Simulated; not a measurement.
# MnO2: symmetry broken, then relaxed, part 2 of 4

Aim: for MnO2, relax the cell and break the symmetry and see whether a relaxation comes back.

DFT PBE+U+D3(BJ), scalar-relativistic, plane waves, PAW.

**3. A loose first relaxation**

Contents of input.yaml:

```yaml
crystal:
  lattice:
    - [1.4284348394, 0.824707239, 4.5839315268]
    - [-1.4284348394, 0.824707239, 4.5839315268]
    - [0.0, -1.6494144781, 4.5839315268]
  atoms:
    - { symbol: Mn, position: [0.0, 0.0, 0.0], spin: 3.03 }
    - { symbol: O, position: [0.26436449, 0.26436449, 0.26436449] }
    - { symbol: O, position: [0.73563551, 0.73563551, 0.73563551] }
basis:
  ecutwfc: 420
kpoints:
  mp_grid: { grid: [12, 12, 12] }
hamiltonian:
  xc: pbe
  dispersion: d3bj
  hubbard: { sites: [{ species: Mn, l: d, u_eff: 3.9 }] }
scf:
  occupations: { method: gaussian, width: 0.1 }
output:
  forces: true
  stress: true
  eigenvalues: true
  populations: true
magnetization:
  spin_polarized: true
relax:
  adjacent_minimum: "off"
  f_tol: 0.05
  max_steps: 80
  cell: { stress_tol: 0.5 }
```

Run with:

```
dft run input.yaml --threads 1 --pin off --max-ram 2560MiB --backend cpu --events-out ev --progress --plain --runs-dir out
```

Standard output:

```text
Warning: RAYON_NUM_THREADS=1 ignored (pool sized by the plan → 1); use --threads N
basis.fft_grid_basis auto: the FFT boxes are laid along the combinations [[1, 0, -1], [0, 1, -1], [0, 0, 1]] of the cell's own vectors, 2.857, 2.857 and 4.872 Å long. The dense box has 20×20×36 points. Along the cell's own vectors, as sized, it would have 36×36×36, 3.24 times as many. Of the 12 symmetry operations that the crystal satisfies within crystal.symmetry.tolerance (time reversal apart; of a slab, those that keep its plane) the dense box along the cell's own vectors carries 12, and the one as laid loses 8 of those. basis.fft_grid_basis: typed keeps the cell's own vectors: state it where this run's energies or levels are differenced outside the engine with another run's, or held beside a run that keeps those vectors.
Mn: projections on atomic orbitals take those of the free atom [Ne] 3s2 3p6 3d5 4s2, of charge +0.00 (hamiltonian.pseudopotentials.projection_atoms); the dataset's partial waves leave at most 9.0e-7 of an orbital's norm unspanned inside its sphere
O: projections on atomic orbitals take those of the free atom [He] 2s2 2p4, of charge +0.00 (hamiltonian.pseudopotentials.projection_atoms); the dataset's partial waves leave at most 1.9e-8 of an orbital's norm unspanned inside its sphere
[... 9 set-up lines as earlier in the session ...]
Crystal: 3 atoms, lattice volume = 32.400 Å³
Basis set: ecut = 420 eV, 651 PW (Γ), FFT grids on a1−a3, a2−a3, a3, exchange–correlation on 40×40×72 points (8 copies of the dense FFT grid, shifted against one another)
Bands: 20, of which v1, the nominal top of the filled ones, is band 14 counted from 1 (13 counted from 0)
[... 2 set-up lines as earlier in the session ...]
Magnetic group: BNS 166.97 (UNI 1327), of the structure as read, at distance tolerance 3.2e-5 Å
k-points: 189 of 1728
[... 6 set-up lines as earlier in the session ...]
Starting moments: Σ|m| = 3.03 μB on 1 of 3 sites
[... 2 set-up lines as earlier in the session ...]
SCF iter   1: F=—  HF=-5032.870290 eV  |F-HF|=—  |Δ(HF+E_count)|=         —  Δρ=1.49e-1 (↑1.49e-1 ↓8.81e-2)  dr2=1.94e1  dr2_m=4.27e-1  M=2.935 μB ∫|m|=3.170 μB  β_m=1.00  ethr=3.10e-3  ⟨swp⟩=5.8  Hψ=32672  notcnv=0
preconditioner: auto → none  [metal: Δε(μ)=0.025 eV  Ē_g=13.945 eV  σ=0.100 eV  W_gap=0.14  n_scr=8 (ndim 8)  ℏωp=28.4 eV  f_vac=0.071  D(μ)=0.98/eV (n_scr^D=2)  sad-step TF]
SCF iter   2: F=—  HF=-5031.226475 eV  |F-HF|=—  |Δ(HF+E_count)|=    1.64e0  Δρ=5.52e-2 (↑3.67e-2 ↓5.52e-2)  dr2=1.48e0  dr2_m=2.13e-1  M=3.000 μB ∫|m|=3.516 μB  β_m=1.00  ethr=3.10e-3  ⟨swp⟩=3.6  Hψ=19157  notcnv=0  defer=646
SCF iter   3: F=—  HF=-5031.159794 eV  |F-HF|=—  |Δ(HF+E_count)|=   6.67e-2  Δρ=2.35e-2 (↑2.10e-2 ↓2.35e-2)  dr2=3.88e-1  dr2_m=3.77e-3  M=3.000 μB ∫|m|=3.579 μB  β_m=1.00  ethr=3.10e-3  ⟨swp⟩=3.1  Hψ=14331  notcnv=0  defer=669
SCF iter   4: F=—  HF=-5031.319747 eV  |F-HF|=—  |Δ(HF+E_count)|=   1.60e-1  Δρ=8.81e-3 (↑8.24e-3 ↓8.81e-3)  dr2=2.60e-2  dr2_m=8.41e-4  M=3.000 μB ∫|m|=3.584 μB  β_m=0.30  ethr=1.44e-3  ⟨swp⟩=3.0  Hψ=12906  notcnv=0  defer=669
Mixer restart at iter 4: flushing history
spin-set hold released at iteration 4 (site moments contracting): the magnetisation degrees of freedom join the quasi-Newton model from the next iteration; the mixer history was flushed
SCF iter   5: F=—  HF=-5031.422486 eV  |F-HF|=—  |Δ(HF+E_count)|=         —  Δρ=6.34e-3 (↑6.34e-3 ↓6.30e-3)  dr2=1.95e-2  dr2_m=3.02e-4  M=3.000 μB ∫|m|=3.567 μB  β_m=0.30  ethr=9.62e-5  ⟨swp⟩=2.2  Hψ=10458  notcnv=0  defer=669
Mixer restart at iter 5: flushing history
SCF iter   6: F=—  HF=-5031.477763 eV  |F-HF|=—  |Δ(HF+E_count)|=   5.53e-2  Δρ=4.28e-3 (↑4.28e-3 ↓4.08e-3)  dr2=6.06e-3  dr2_m=3.19e-4  M=3.000 μB ∫|m|=3.555 μB  β_m=0.61  ethr=7.23e-5  ⟨swp⟩=2.1  Hψ=9920  notcnv=0  defer=669
SCF iter   7: F=—  HF=-5031.565374 eV  |F-HF|=—  |Δ(HF+E_count)|=   8.76e-2  Δρ=1.53e-2 (↑1.53e-2 ↓7.92e-3)  dr2=1.64e-1  dr2_m=4.49e-3  M=3.000 μB ∫|m|=3.490 μB  β_m=0.35  ethr=2.24e-5  ⟨swp⟩=2.0  Hψ=13963  notcnv=0  defer=684  recentre
SCF iter   8: F=—  HF=-5031.541272 eV  |F-HF|=—  |Δ(HF+E_count)|=   2.41e-2  Δρ=2.11e-3 (↑2.11e-3 ↓1.79e-3)  dr2=2.48e-4  dr2_m=9.83e-4  M=3.000 μB ∫|m|=3.502 μB  β_m=0.70  ethr=2.24e-5  ⟨swp⟩=2.0  Hψ=15455  notcnv=0  defer=694
SCF iter   9: F=—  HF=-5031.545185 eV  |F-HF|=—  |Δ(HF+E_count)|=   3.91e-3  Δρ=1.87e-3 (↑1.87e-3 ↓6.71e-4)  dr2=6.94e-4  dr2_m=3.77e-4  M=3.000 μB ∫|m|=3.458 μB  β_m=0.83  ethr=9.19e-7  ⟨swp⟩=2.0  Hψ=12974  notcnv=0  defer=694
SCF iter  10: F=—  HF=-5031.545530 eV  |F-HF|=—  |Δ(HF+E_count)|=   3.45e-4  Δρ=7.24e-4 (↑7.24e-4 ↓6.37e-4)  dr2=1.64e-4  dr2_m=7.10e-5  M=3.000 μB ∫|m|=3.436 μB  β_m=0.75  ethr=9.19e-7  ⟨swp⟩=2.8  Hψ=12926  notcnv=0  defer=694
SCF iter  11: F=—  HF=-5031.545508 eV  |F-HF|=—  |Δ(HF+E_count)|=   2.19e-5  Δρ=1.28e-4 (↑1.28e-4 ↓7.42e-5)  dr2=4.85e-6  dr2_m=1.60e-6  M=3.000 μB ∫|m|=3.427 μB  β_m=0.78  ethr=6.08e-7  ⟨swp⟩=2.3  Hψ=12135  notcnv=0  defer=694
SCF iter  12: F=—  HF=-5031.545509 eV  |F-HF|=—  |Δ(HF+E_count)|=   8.11e-7  Δρ=3.28e-5 (↑3.28e-5 ↓2.75e-5)  dr2=8.25e-7  dr2_m=7.46e-8  M=3.000 μB ∫|m|=3.426 μB  β_m=0.89  ethr=1.80e-8  ⟨swp⟩=2.3  Hψ=10836  notcnv=0  defer=694
iter 13 did not close the SCF: its close was put off until two iterations running show no level that it waits for move by more than its bar (scf_convergence_deferred on its scf_iter line)
SCF iter  13: F=-5031.545509 eV  HF=-5031.545509 eV  |F-HF|=4.96e-9  |Δ(HF+E_count)|=   4.69e-8  Δρ=3.97e-6 (↑3.95e-6 ↓3.97e-6)  dr2=8.62e-9  dr2_m=2.32e-9  M=3.000 μB ∫|m|=3.426 μB  β_m=0.85  ethr=3.70e-10  ⟨swp⟩=8.9  Hψ=40884  notcnv=0
iter 14 did not close the SCF: its close was put off until two iterations running show no level that it waits for move by more than its bar (scf_convergence_deferred on its scf_iter line)
SCF iter  14: F=-5031.545509 eV  HF=-5031.545509 eV  |F-HF|=8.87e-10  |Δ(HF+E_count)|=   1.10e-9  Δρ=1.36e-6 (↑1.36e-6 ↓9.61e-7)  dr2=9.73e-10  dr2_m=1.69e-10  M=3.000 μB ∫|m|=3.426 μB  β_m=0.80  ethr=3.19e-11  ⟨swp⟩=1.6  Hψ=23575  notcnv=0
SCF iter  15: F=-5031.545509 eV  HF=-5031.545509 eV  |F-HF|=1.46e-11  |Δ(HF+E_count)|=  2.36e-10  Δρ=3.49e-7 (↑3.49e-7 ↓2.91e-7)  dr2=9.64e-12  dr2_m=2.67e-11  M=3.000 μB ∫|m|=3.426 μB  ethr=3.60e-12  ⟨swp⟩=1.1  Hψ=19591  notcnv=0
SCF 1 converged in 15 iterations: F = -5031.545509 eV  dr2 = 9.64e-12
relax step   1: F+E_penalty+E_count = -5031.54550870 eV  Δ(F+E_penalty+E_count) = +0.000e0 eV  max|allowed force component| = 4.671e-1 eV/Å  Δτ_max = 0.0000 Å  P = +8.092 GPa  Ω = 32.400 Å³  (15 SCF iters, dr2 threshold 1.00e-7 eV, accepted)
Crystal: 3 atoms, lattice volume = 33.067 Å³
Initial density: handed on by an earlier stage of this run
Starting moments: Σ|m| = 3.03 μB on 1 of 3 sites; this step starts from the density that it was given
Initial wavefunctions: those handed on with the density
iter 1 solved again at ethr=8.76e-6 eV; its pass at ethr=3.10e-3 eV (dr2=2.36e-3 eV) is discarded
SCF iter   1: F=—  HF=-5031.569521 eV  |F-HF|=—  |Δ(HF+E_count)|=         —  Δρ=2.45e-3 (↑2.45e-3 ↓1.16e-3)  dr2=2.41e-3  dr2_m=5.66e-4  M=3.000 μB ∫|m|=3.465 μB  β_m=0.30  ethr=8.76e-6  ⟨swp⟩=1.7  Hψ=40376  notcnv=0
preconditioner: auto → none  [insulator: Δε(μ)=1.844 eV  Ē_g=14.263 eV  σ=0.100 eV  W_gap=1.00  n_scr=8 (ndim 8)  ℏωp=28.1 eV  f_vac=0.176  D(μ)=0.00/eV (n_scr^D=0)  ε∞_Penn≈4.9]
SCF iter   2: F=—  HF=-5031.569165 eV  |F-HF|=—  |Δ(HF+E_count)|=   3.56e-4  Δρ=1.39e-3 (↑1.39e-3 ↓1.18e-3)  dr2=4.51e-4  dr2_m=4.26e-4  M=3.000 μB ∫|m|=3.470 μB  β_m=0.45  ethr=8.76e-6  ⟨swp⟩=2.2  Hψ=9536  notcnv=0
SCF iter   3: F=—  HF=-5031.569723 eV  |F-HF|=—  |Δ(HF+E_count)|=   5.58e-4  Δρ=2.31e-3 (↑2.31e-3 ↓2.89e-4)  dr2=1.84e-3  dr2_m=3.48e-4  M=3.000 μB ∫|m|=3.481 μB  β_m=0.41  ethr=1.67e-6  ⟨swp⟩=2.2  Hψ=11549  notcnv=0
SCF iter   4: F=—  HF=-5031.569638 eV  |F-HF|=—  |Δ(HF+E_count)|=   8.50e-5  Δρ=1.08e-3 (↑3.35e-4 ↓1.08e-3)  dr2=2.13e-4  dr2_m=1.37e-4  M=3.000 μB ∫|m|=3.485 μB  β_m=0.43  ethr=1.67e-6  ⟨swp⟩=2.3  Hψ=11883  notcnv=0
SCF iter   5: F=—  HF=-5031.569766 eV  |F-HF|=—  |Δ(HF+E_count)|=   1.28e-4  Δρ=4.14e-4 (↑2.35e-4 ↓4.14e-4)  dr2=1.11e-5  dr2_m=3.09e-5  M=3.000 μB ∫|m|=3.497 μB  β_m=0.63  ethr=7.90e-7  ⟨swp⟩=1.8  Hψ=9094  notcnv=0
SCF iter   6: F=—  HF=-5031.569796 eV  |F-HF|=—  |Δ(HF+E_count)|=   3.02e-5  Δρ=7.51e-5 (↑7.33e-5 ↓7.51e-5)  dr2=1.01e-6  dr2_m=1.02e-6  M=3.000 μB ∫|m|=3.504 μB  β_m=0.68  ethr=4.12e-8  ⟨swp⟩=2.0  Hψ=11681  notcnv=0
SCF iter   7: F=-5031.569798 eV  HF=-5031.569798 eV  |F-HF|=8.11e-8  |Δ(HF+E_count)|=   2.06e-6  Δρ=2.70e-5 (↑2.70e-5 ↓1.34e-5)  dr2=7.74e-8  dr2_m=1.06e-7  M=3.000 μB ∫|m|=3.506 μB  ethr=1.11e-9  ⟨swp⟩=5.4  Hψ=32621  notcnv=0
SCF 2 converged in 7 iterations: F = -5031.569798 eV  dr2 = 7.74e-8
relax step   2: F+E_penalty+E_count = -5031.56979812 eV  Δ(F+E_penalty+E_count) = -2.429e-2 eV  max|allowed force component| = 2.982e-1 eV/Å  Δτ_max = 0.0035 Å  P = +3.944 GPa  Ω = 33.067 Å³  energy of the carried Pulay correction = -3.163e-3 eV  (7 SCF iters, dr2 threshold 3.00e-7 eV, accepted)
Crystal: 3 atoms, lattice volume = 33.254 Å³
Basis set: ecut = 420 eV, 657 PW (Γ), FFT grids on a1−a3, a2−a3, a3, exchange–correlation on 40×40×72 points (8 copies of the dense FFT grid, shifted against one another)
iter 1 solved again at ethr=2.64e-5 eV; its pass at ethr=3.10e-3 eV (dr2=7.12e-3 eV) is discarded
SCF iter   1: F=—  HF=-5031.578829 eV  |F-HF|=—  |Δ(HF+E_count)|=         —  Δρ=4.37e-3 (↑4.37e-3 ↓1.60e-3)  dr2=7.09e-3  dr2_m=9.34e-4  M=3.000 μB ∫|m|=3.544 μB  β_m=0.30  ethr=2.64e-5  ⟨swp⟩=2.0  Hψ=39897  notcnv=0
preconditioner: auto → none  [insulator: Δε(μ)=1.635 eV  Ē_g=14.130 eV  σ=0.100 eV  W_gap=1.00  n_scr=8 (ndim 8)  ℏωp=28.1 eV  f_vac=0.163  D(μ)=0.00/eV (n_scr^D=0)  ε∞_Penn≈4.9]
SCF iter   2: F=—  HF=-5031.578663 eV  |F-HF|=—  |Δ(HF+E_count)|=   1.66e-4  Δρ=2.75e-3 (↑1.56e-3 ↓2.75e-3)  dr2=4.89e-3  dr2_m=3.85e-4  M=3.000 μB ∫|m|=3.546 μB  β_m=0.25  ethr=2.63e-5  ⟨swp⟩=2.4  Hψ=11557  notcnv=0
SCF iter   3: F=—  HF=-5031.578058 eV  |F-HF|=—  |Δ(HF+E_count)|=   6.05e-4  Δρ=1.94e-3 (↑1.94e-3 ↓9.35e-4)  dr2=3.16e-4  dr2_m=5.15e-4  M=3.000 μB ∫|m|=3.551 μB  β_m=0.26  ethr=1.81e-5  ⟨swp⟩=2.2  Hψ=9524  notcnv=0
SCF iter   4: F=—  HF=-5031.578311 eV  |F-HF|=—  |Δ(HF+E_count)|=   2.53e-4  Δρ=1.20e-3 (↑1.20e-3 ↓8.09e-4)  dr2=5.09e-5  dr2_m=2.80e-4  M=3.000 μB ∫|m|=3.559 μB  β_m=0.30  ethr=1.17e-6  ⟨swp⟩=1.8  Hψ=9056  notcnv=0
SCF iter   5: F=—  HF=-5031.578556 eV  |F-HF|=—  |Δ(HF+E_count)|=   2.45e-4  Δρ=5.05e-4 (↑5.05e-4 ↓4.74e-4)  dr2=1.86e-6  dr2_m=7.22e-5  M=3.000 μB ∫|m|=3.572 μB  β_m=0.59  ethr=1.88e-7  ⟨swp⟩=2.6  Hψ=12862  notcnv=0
SCF iter   6: F=—  HF=-5031.578637 eV  |F-HF|=—  |Δ(HF+E_count)|=   8.06e-5  Δρ=7.53e-5 (↑7.53e-5 ↓6.22e-5)  dr2=1.21e-6  dr2_m=1.04e-6  M=3.000 μB ∫|m|=3.585 μB  β_m=0.61  ethr=1.11e-9  ⟨swp⟩=7.2  Hψ=38957  notcnv=0
iter 7 did not close the SCF: its close was put off until two iterations running show no level that it waits for move by more than its bar (scf_convergence_deferred on its scf_iter line)
SCF iter   7: F=-5031.578638 eV  HF=-5031.578638 eV  |F-HF|=3.55e-8  |Δ(HF+E_count)|=   1.61e-6  Δρ=1.97e-5 (↑1.97e-5 ↓1.50e-5)  dr2=6.11e-8  dr2_m=6.47e-8  M=3.000 μB ∫|m|=3.586 μB  β_m=0.67  ethr=1.11e-9  ⟨swp⟩=2.8  Hψ=28124  notcnv=0
SCF iter   8: F=-5031.578639 eV  HF=-5031.578638 eV  |F-HF|=3.05e-9  |Δ(HF+E_count)|=   8.60e-8  Δρ=6.33e-6 (↑4.56e-6 ↓6.33e-6)  dr2=6.37e-9  dr2_m=6.27e-9  M=3.000 μB ∫|m|=3.587 μB  ethr=2.26e-10  ⟨swp⟩=2.3  Hψ=23754  notcnv=0
SCF 3 converged in 8 iterations: F = -5031.578639 eV  dr2 = 6.37e-9
relax step   3: F+E_penalty+E_count = -5031.57863850 eV  Δ(F+E_penalty+E_count) = -8.840e-3 eV  max|allowed force component| = 2.105e-2 eV/Å  Δτ_max = 0.0148 Å  P = +0.361 GPa  Ω = 33.254 Å³  energy of the carried Pulay correction = -4.040e-3 eV  (8 SCF iters, dr2 threshold 3.00e-7 eV, accepted)
[... 9 lines left out ...]
relax step   4: F+E_penalty+E_count = -5031.58368102 eV  Δ(F+E_penalty+E_count) = -5.043e-3 eV  max|allowed force component| = 2.146e-2 eV/Å  Δτ_max = 0.0000 Å  P = +0.625 GPa  Ω = 33.254 Å³  stress off target by 7.43e-1 GPa  SCF on the basis re-selected at this cell (its energy is not comparable with the rows above)  (5 SCF iters)
[... 11 lines left out ...]
relax step   5: F+E_penalty+E_count = -5031.58295921 eV  Δ(F+E_penalty+E_count) = +7.218e-4 eV  max|allowed force component| = 6.262e-3 eV/Å  Δτ_max = 0.0038 Å  P = +0.054 GPa  Ω = 33.466 Å³  energy of the carried Pulay correction = -1.032e-3 eV  (6 SCF iters, dr2 threshold 3.00e-7 eV, accepted)
iter 1 solved again at ethr=5.58e-8 eV; its pass at ethr=3.10e-3 eV (dr2=1.51e-5 eV) is discarded
SCF iter   1: F=—  HF=-5031.583981 eV  |F-HF|=—  |Δ(HF+E_count)|=         —  Δρ=5.01e-5 (↑4.23e-5 ↓5.01e-5)  dr2=2.48e-7  dr2_m=7.05e-8  M=3.000 μB ∫|m|=3.600 μB  β_m=0.30  ethr=5.58e-8  ⟨swp⟩=3.9  Hψ=54173  notcnv=0
preconditioner: auto → none  [insulator: Δε(μ)=1.610 eV  Ē_g=14.132 eV  σ=0.100 eV  W_gap=1.00  n_scr=8 (ndim 8)  ℏωp=28.0 eV  f_vac=0.167  D(μ)=0.00/eV (n_scr^D=0)  ε∞_Penn≈4.9]
SCF iter   2: F=—  HF=-5031.583997 eV  |F-HF|=—  |Δ(HF+E_count)|=   1.64e-5  Δρ=3.32e-5 (↑3.32e-5 ↓3.30e-5)  dr2=1.33e-7  dr2_m=6.33e-8  M=3.000 μB ∫|m|=3.600 μB  β_m=0.49  ethr=9.18e-10  ⟨swp⟩=2.4  Hψ=11733  notcnv=0
SCF iter   3: F=—  HF=-5031.584009 eV  |F-HF|=—  |Δ(HF+E_count)|=   1.20e-5  Δρ=2.52e-5 (↑1.51e-5 ↓2.52e-5)  dr2=1.52e-7  dr2_m=2.70e-8  M=3.000 μB ∫|m|=3.600 μB  β_m=0.54  ethr=4.94e-10  ⟨swp⟩=2.1  Hψ=9782  notcnv=0
SCF iter   4: F=—  HF=-5031.584013 eV  |F-HF|=—  |Δ(HF+E_count)|=   4.16e-6  Δρ=1.11e-5 (↑1.11e-5 ↓2.67e-6)  dr2=2.08e-8  dr2_m=1.42e-8  M=3.000 μB ∫|m|=3.601 μB  β_m=0.69  ethr=4.94e-10  ⟨swp⟩=2.2  Hψ=11372  notcnv=0
SCF iter   5: F=—  HF=-5031.584013 eV  |F-HF|=—  |Δ(HF+E_count)|=   4.23e-9  Δρ=4.82e-6 (↑4.82e-6 ↓2.39e-6)  dr2=2.48e-9  dr2_m=3.40e-9  M=3.000 μB ∫|m|=3.601 μB  β_m=0.85  ethr=1.11e-11  ⟨swp⟩=3.3  Hψ=28234  notcnv=0
SCF iter   6: F=-5031.584013 eV  HF=-5031.584013 eV  |F-HF|=8.33e-10  |Δ(HF+E_count)|=   1.69e-8  Δρ=1.54e-6 (↑1.54e-6 ↓1.09e-6)  dr2=1.49e-9  dr2_m=4.78e-11  M=3.000 μB ∫|m|=3.601 μB  ethr=9.17e-12  ⟨swp⟩=4.0  Hψ=23206  notcnv=0
SCF 6 converged in 6 iterations: F = -5031.584013 eV  dr2 = 1.49e-9
relax step   6: F+E_penalty+E_count = -5031.58401328 eV  Δ(F+E_penalty+E_count) = -1.054e-3 eV  max|allowed force component| = 6.433e-3 eV/Å  Δτ_max = 0.0000 Å  P = +0.081 GPa  Ω = 33.466 Å³  stress off target by 1.18e-1 GPa  SCF on the basis re-selected at this cell (its energy is not comparable with the rows above)  (6 SCF iters)
basis re-selected at this cell: Δ(F+E_penalty+E_count) = -1.054e-3 eV, ΔP = +0.027 GPa vs the last step (what re-selecting the basis moved, of the pressure what is left beyond the Pulay correction that the steps carried, after the strain that the cell walked since its last selection, with what the two solves' SCF thresholds leave and, on support functions, any second-order correction that the steps lacked; it is no measure of the basis error at this ecutwfc). This SCF's stress stands 1.18e-1 GPa from its target on what of the cell is left free (relax.cell.stress_tol is 5.00e-1 GPa) and its largest allowed force component is 6.43e-3 eV/Å (relax.f_tol is 5.00e-2 eV/Å): within both
SCF converged after 6 iterations
Magnetization: 3.0000 μB (15.0000 up, 12.0000 down)
Absolute magnetization: 3.6016 μB (∫|ρ↑−ρ↓|, with the PAW one-centre terms)
Spin contamination: 0.1446 ħ² per cell (⟨S²⟩ above its minimum at these occupations)
Per-site moments (μB) at R_I (Å): [(2.8489466864803124, 0.7966481616144181), (-0.1340356979916592, 0.7966481616144181), (-0.13403569799165968, 0.7966481616144192)]
Free energy (F): -5031.584013 eV
Harris-Foulkes:  -5031.584013 eV  (|F-HF|=8.33e-10)
Internal energy: -5031.584013 eV  (E = F + TS)
E sigma→0 (E₀):  -5031.584013 eV
Fermi energy:    7.854045 eV
--- Per-component energies (eV) ---
  E_band       = -376.526769
  E_kinetic    = 646.651900
  E_local      = -3505.941721  (includes V_loc(G=0)·N_el)
  E_nonlocal   = 334.135370
  E_hartree    = 1422.980187
  E_xc         = -260.097285
  E_vxc        = -332.238911  (∫ρ·V_xc dr)
  E_hubbard    = 2.312642  (on-site DFT+U / exact-exchange correction)
  E_vhub       = -5.130276  (the Hubbard potential's part of the band-sum identity)
  E_paw        = -1610.855506  (= ΣΔE_a)
  E_vpaw       = -359.969105  (= ΣTr[D̂ρ^β])
  E_aug_tail   = 0.004819  (compensation charges beyond the density's cutoff)
  E_ewald      = -2060.383539
  E_disp       = -0.390883  (pairwise vdW)
  E_smearing   = -0.000000  (= −TS)
  E_closure    = 0.000000  (closes the sum)
  Σ components = -5031.584013   (vs F -5031.584013, Δ=0.00e0)
--- Forces (eV/Å), atoms counted from 1 ---
  atom   1  Mn    -0.00000000     0.00000000     0.00000000
  atom   2  O      0.00000000     0.00000000    -0.00643260
  atom   3  O      0.00000000    -0.00000000     0.00643260
  max |Σ_I F_I| component: 9.25e-18 eV/Å
--- Stress (GPa, compression-positive) ---
        0.061834       0.000000      -0.000000
        0.000000       0.061834      -0.000000
       -0.000000      -0.000000       0.118330
  P = ⅓ Tr σ = 0.0807 GPa (0.807 kbar)
--- Band table (eV; the first three rows and the last of 378) ---
  k-point 0 ↑: bands = ["-74.5114", "-43.1607", "-43.1431", "-43.1431", "-11.6097", "-9.3110", "0.4686", "1.2236", "1.2236", "3.2353", "3.2353", "6.1521", "6.4279", "6.4279", "6.8455", "10.0460", "10.0460", "14.4560", "17.6082", "22.5075"]
  k-point 1 ↑: bands = ["-74.5104", "-43.1594", "-43.1517", "-43.1450", "-11.5231", "-9.3434", "0.5673", "1.1889", "1.3199", "3.1422", "3.1863", "5.9122", "6.4208", "6.4437", "6.9252", "9.8176", "9.9939", "14.7898", "17.9371", "22.5079"]
  k-point 2 ↑: bands = ["-74.5076", "-43.1753", "-43.1557", "-43.1504", "-11.2793", "-9.4313", "0.7965", "1.1444", "1.5992", "2.9122", "3.0298", "5.4630", "6.3305", "6.4214", "7.0481", "9.2855", "9.8815", "15.6658", "18.7615", "22.5063"]
  k-point 188 ↓: bands = ["-70.8574", "-39.6379", "-39.6379", "-39.4547", "-11.5547", "-9.7423", "3.0224", "3.0224", "3.5926", "5.2714", "6.1261", "6.1261", "9.9508", "9.9508", "11.1977", "12.1044", "12.1044", "16.9722", "17.2748", "21.6845"]
Occupation matrices written to <dir>
--- Relaxed structure (4 steps of the walk, 4 accepted, 2 SCFs on fresh bases) ---
  F+E_penalty+E_count = -5031.58401328 eV   max|allowed force component| = 6.433e-3 eV/Å   (the final SCF, on the basis selected at the relaxed cell)
  cell:  # Å, volume = 33.4663 Å³
    - [1.4559696187176574, 0.840604451281986, 4.557357395821864]
    - [-1.4559696187176574, 0.840604451281986, 4.557357395821864]
    - [1.3197266486079773e-33, -1.6812089026136818, 4.557357395812695]
  atoms:
    - { symbol: Mn, position: [1.2614524350638446e-19, 1.2614524350638446e-19, 1.2614524350256055e-19] }
    - { symbol: O, position: [0.2638165325092734, 0.2638165325092734, 0.2638165325092734] }
    - { symbol: O, position: [0.7361834674907269, 0.7361834674907269, 0.7361834674907269] }
--- Löwdin populations: 3 sites ---
  site symbol       q [e]    m [muB]
     0     Mn     13.5371     3.2504
     1      O      6.6706    -0.1385
     2      O      6.6706    -0.1385
  spilling = 0.004504 (of n_electrons = 27.000000)
```

Run time: 2.2 min. Hardware: 1 thread of Arm Neoverse V1, shared host; peak memory 0.52 GiB.

The steps of the relaxation:

```
step  E - E(step 1) (eV/cell)  largest force component (eV/Å)  pressure (GPa)  volume (Å³)
   1                   0.0000                          0.4671            8.09        32.40
   2                  -0.0243                          0.2982            3.94        33.07
   3                  -0.0331                          0.0210            0.36        33.25
   4                  -0.0382                          0.0215            0.63        33.25
   5                  -0.0375                          0.0063            0.05        33.47
   6                  -0.0385                          0.0064            0.08        33.47
```

Step 1 is the start. Steps 4, 6 each repeat the geometry before them on a plane-wave basis chosen anew, so the energy can jump there without any move. The walk judges its steps with a correction for the finite basis (Pulay term) that this column leaves out, so accepted steps can climb here and lower ones be refused.

Lengths and angles in the start's conventional setting:

|  | before | after | change |
| --- | --- | --- | --- |
| a (Å) | 2.857 | 2.912 | +1.9 % |
| b (Å) | 2.857 | 2.912 | +1.9 % |
| c (Å) | 13.752 | 13.672 | -0.6 % |
| volume (Å³/atom) | 10.80 | 11.16 | +3.3 % |
| shortest distance (Å) | 1.903 | 1.931 | +1.5 % |
| space group (0.01 Å) | R-3m | R-3m | same |

The run keeps the 12 symmetry operations of the start, so it could not have lowered the symmetry.

Site by site:

```
atom  moment in the atom's sphere (μB)  Löwdin electrons
 Mn1                              2.85             13.54
  O2                             -0.13              6.67
  O3                             -0.13              6.67
```

(Part 2 of 4 ends here.)
